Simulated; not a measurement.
**Nudged elastic band run: AlSi8C8**

Input:

```yaml
crystal:
  lattice:
    - [6.152, 0.0, 0.0]
    - [-3.076, 5.327788, 0.0]
    - [0.0, 0.0, 16.46748]
  atoms:
    - { symbol: Si, position: [0.1666667, 0.3333333, 0.0607257] }
    - { symbol: Si, position: [0.33752694, 0.15433722, 0.21588137] }
    - { symbol: C, position: [0.17046237, 0.3357568, 0.18649683] }
    - { symbol: C, position: [0.46559182, 0.05263417, 0.31858065] }
    - { symbol: Si, position: [0.1666667, 0.8333333, 0.0607257] }
    - { symbol: Si, position: [0.33228835, 0.67616094, 0.21594964] }
    - { symbol: C, position: [0.15810222, 0.82852113, 0.17465007] }
    - { symbol: C, position: [0.39796815, 0.80470762, 0.32423246] }
    - { symbol: Si, position: [0.6666667, 0.3333333, 0.0607257] }
    - { symbol: Si, position: [0.83022799, 0.18217739, 0.21639512] }
    - { symbol: C, position: [0.66019745, 0.3351413, 0.16927286] }
    - { symbol: C, position: [0.71263355, 0.27726215, 0.31968829] }
    - { symbol: Si, position: [0.6666667, 0.8333333, 0.0607257] }
    - { symbol: Si, position: [0.82791092, 0.65923379, 0.21438708] }
    - { symbol: C, position: [0.67149887, 0.84264441, 0.18116674] }
    - { symbol: C, position: [0.76169727, 0.52295745, 0.32227416] }
    - { symbol: Al, position: [0.5283293, 0.60844218, 0.37061275] }
basis:
  ecutwfc: 420.0
kpoints:
  mp_grid: { grid: [4, 4, 1] }
hamiltonian:
  xc: pbe
  dispersion: d3bj
  pseudopotentials: { kind: paw, paw: { folder: soft_1 } }
scf:
  occupations: { method: fermi_dirac, width: 0.1 }
  lower_state_search: "off"
neb:
  images: 3
  f_tol: 0.03
  initial_path: idpp
  max_iterations: 57
  spring: 2.0
  constraints: [{ sites: [0, 4, 8, 12] }]
  final_atoms:
    - { symbol: Si, position: [0.1666667, 0.3333333, 0.0607257] }
    - { symbol: Si, position: [0.32791093, 0.15923382, 0.21438708] }
    - { symbol: C, position: [0.17149888, 0.34264444, 0.18116674] }
    - { symbol: C, position: [0.26169728, 0.02295748, 0.32227416] }
    - { symbol: Si, position: [0.1666667, 0.8333333, 0.0607257] }
    - { symbol: Si, position: [0.330228, 0.68217742, 0.21639512] }
    - { symbol: C, position: [0.16019746, 0.83514133, 0.16927286] }
    - { symbol: C, position: [0.21263356, 0.77726218, 0.31968829] }
    - { symbol: Si, position: [0.6666667, 0.3333333, 0.0607257] }
    - { symbol: Si, position: [0.83228836, 0.17616097, 0.21594964] }
    - { symbol: C, position: [0.65810223, 0.32852116, 0.17465007] }
    - { symbol: C, position: [0.89796816, 0.30470765, 0.32423246] }
    - { symbol: Si, position: [0.6666667, 0.8333333, 0.0607257] }
    - { symbol: Si, position: [0.83752695, 0.65433725, 0.21588137] }
    - { symbol: C, position: [0.67046238, 0.83575683, 0.18649683] }
    - { symbol: C, position: [0.96559183, 0.5526342, 0.31858065] }
    - { symbol: Al, position: [1.02832931, 1.10844221, 0.37061275] }
  order_check: true
```

Launched with:

```bash
$ dft run input.yaml --threads 2 --pin off --max-ram 5120MiB --backend cpu --events-out ev --progress --plain --runs-dir out
```

Output, in part (warnings, iteration lines):

```
NEB end point (image 0): max|allowed force component| = 2.230e-2 eV/Å (the criterion of neb.relax_end_points is 1.000e-2)
NEB end point (image 4): max|allowed force component| = 2.226e-2 eV/Å (the criterion of neb.relax_end_points is 1.000e-2)
WARN: dispersion: an atom stands within reach of a switch of its C6 between two reference coordination numbers of its element: through that C6 alone, e_disp changes by 0.025 eV or more while the distances to its neighbours run over a stretch of 0.05 Å that contains this geometry (sites counted from …
NEB iter   1: max|band force component| = 4.236e0 eV/Å  barrier→ = 2.4423 eV  barrier← = 2.4423 eV  Δτ_max = 0.2000 Å  (53 SCF iters)
NEB iter   2: max|band force component| = 2.230e0 eV/Å  barrier→ = 1.6979 eV  barrier← = 1.6979 eV  Δτ_max = 0.2000 Å  (24 SCF iters)
NEB iter   3: max|band force component| = 2.506e0 eV/Å  barrier→ = 1.4268 eV  barrier← = 1.4268 eV  Δτ_max = 0.1001 Å  (26 SCF iters)
NEB iter   4: max|band force component| = 1.038e0 eV/Å  barrier→ = 1.4989 eV  barrier← = 1.4989 eV  Δτ_max = 0.2000 Å  (23 SCF iters)
NEB iter   5: max|band force component| = 7.436e-1 eV/Å  barrier→ = 1.5333 eV  barrier← = 1.5333 eV  CI = image 3  Δτ_max = 0.2000 Å  (23 SCF iters)
NEB iter   6: max|band force component| = 1.125e0 eV/Å  barrier→ = 1.5423 eV  barrier← = 1.5423 eV  CI = image 3  Δτ_max = 0.1000 Å  (24 SCF iters)
NEB iter   7: max|band force component| = 5.936e-1 eV/Å  barrier→ = 1.4872 eV  barrier← = 1.4872 eV  CI = image 3  Δτ_max = 0.1999 Å  (21 SCF iters)
NEB iter   8: max|band force component| = 5.533e-1 eV/Å  barrier→ = 1.3709 eV  barrier← = 1.3709 eV  CI = image 3  Δτ_max = 0.2000 Å  (22 SCF iters)
[... lines left out ...]
NEB iter  57: max|band force component| = 7.201e-1 eV/Å  barrier→ = 1.1644 eV  barrier← = 1.1644 eV  CI = image 3  Δτ_max = 0.1391 Å  (21 SCF iters)
Error: NEB band did not converge after 57 iterations, 1 of which met `neb.f_tol` and sent the band, or an image, back on the path (`neb.climbing`): max|band force component| = 7.20e-1 eV/Å (threshold 3.0e-2); raise `neb.max_iterations` in a new run, which can start from the last band evaluated …
```

It did not converge within its limit. The band force fell under the threshold earlier too, but the program's further tests of the path sent the band on. The band didn't meet its force threshold, so its energies are provisional: the largest band force was still 0.72 eV/Å, and over the last iterations the top stayed at 1.16 eV. Neighbouring images lie up to 2.2 Å apart, so the band is torn or far too coarse. Inner images lie below an end point, which means an intermediate or an end that isn't the lowest structure nearby. Limits of this set-up: coarse k mesh, thin slab, slab without dipole correction.

Final band (atoms are numbered from 1 in the order of the input):

```tsv
image	path coordinate (Å)	energy (eV)	C4–C12 (Å)	C8–Al17 (Å)	C16–Al17 (Å)
0	0.00	0.00	1.46	1.91	1.93
1	2.16	-0.95	1.35	1.92	1.91
2	4.19	0.16	2.79	2.05	2.90
3	6.22	1.16	3.05	3.13	3.33
4	7.57	0.00	3.40	2.91	3.07
```

Time of the run: 42 min on 2 threads of Arm Neoverse V2, on a shared host, peak memory 1.6 GiB.
